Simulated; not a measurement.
## SrMg: the effect of target pressure

Crystal: SrMg.

```
CELL_PARAMETERS angstrom
3.90000 0.00000 0.00000
0.00000 3.90000 0.00000
0.00000 0.00000 3.90000
ATOMIC_POSITIONS crystal
Sr 0.50000 0.50000 0.50000
Mg 0.00000 0.00000 0.00000
```

Alike in all runs:

| Property | Result |
| --- | --- |
| Program | unnamed code |
| Task | relaxation of cell and atoms |
| Functional | PBEsol |
| Potentials or basis | built-in PAW |
| Cutoff | 420 eV (not typed: the program's choice for these potentials) |
| k mesh | 7 × 7 × 7 |
| Occupations | fermi-dirac, width 0.05 eV |
| Spin | no spin polarisation |

Each run relaxes the cell or the atoms first.

```csv
target pressure,relaxed volume (Å³/atom)
0 GPa,35.34
2 GPa,32.60
5 GPa,29.66
10 GPa,26.49
20 GPa,22.76
30 GPa,?
```

Task: What does the run with target pressure 30 GPa give?

Result: Relaxed volume 20.43 Å³/atom.

Worked out: In Murnaghan's law V^(-B') rises as a straight line in P. The other rows fit best with B' = 3.0, V0 = 35.32 Å³/atom and B0 = 22 GPa, which gives 20.51 Å³/atom at 30 GPa, against the run's 20.43.

Caveats: the plane-wave basis is chosen anew once the cell has moved, so the energies of steps on either side of that aren't comparable; the PAW data sets come from PBE, with cores solved anew for the run's functional, which leaves a small shift of forces and pressure; the volume moved by over 15 % (some runs).

Timing: 6 timed runs behind this (PBEsol cell relaxation; inputs of 2 atoms) needed 1 to 2.5 s of wall time each (median 2 s), on 2 threads of Intel Xeon 6975P-C (Granite Rapids). Launch command: `dft run input.yaml --threads 2 --pin off --max-ram 5632MiB --backend cpu --events-out ev --progress --plain --runs-dir out`. The hosts were shared, and the program was a development build.
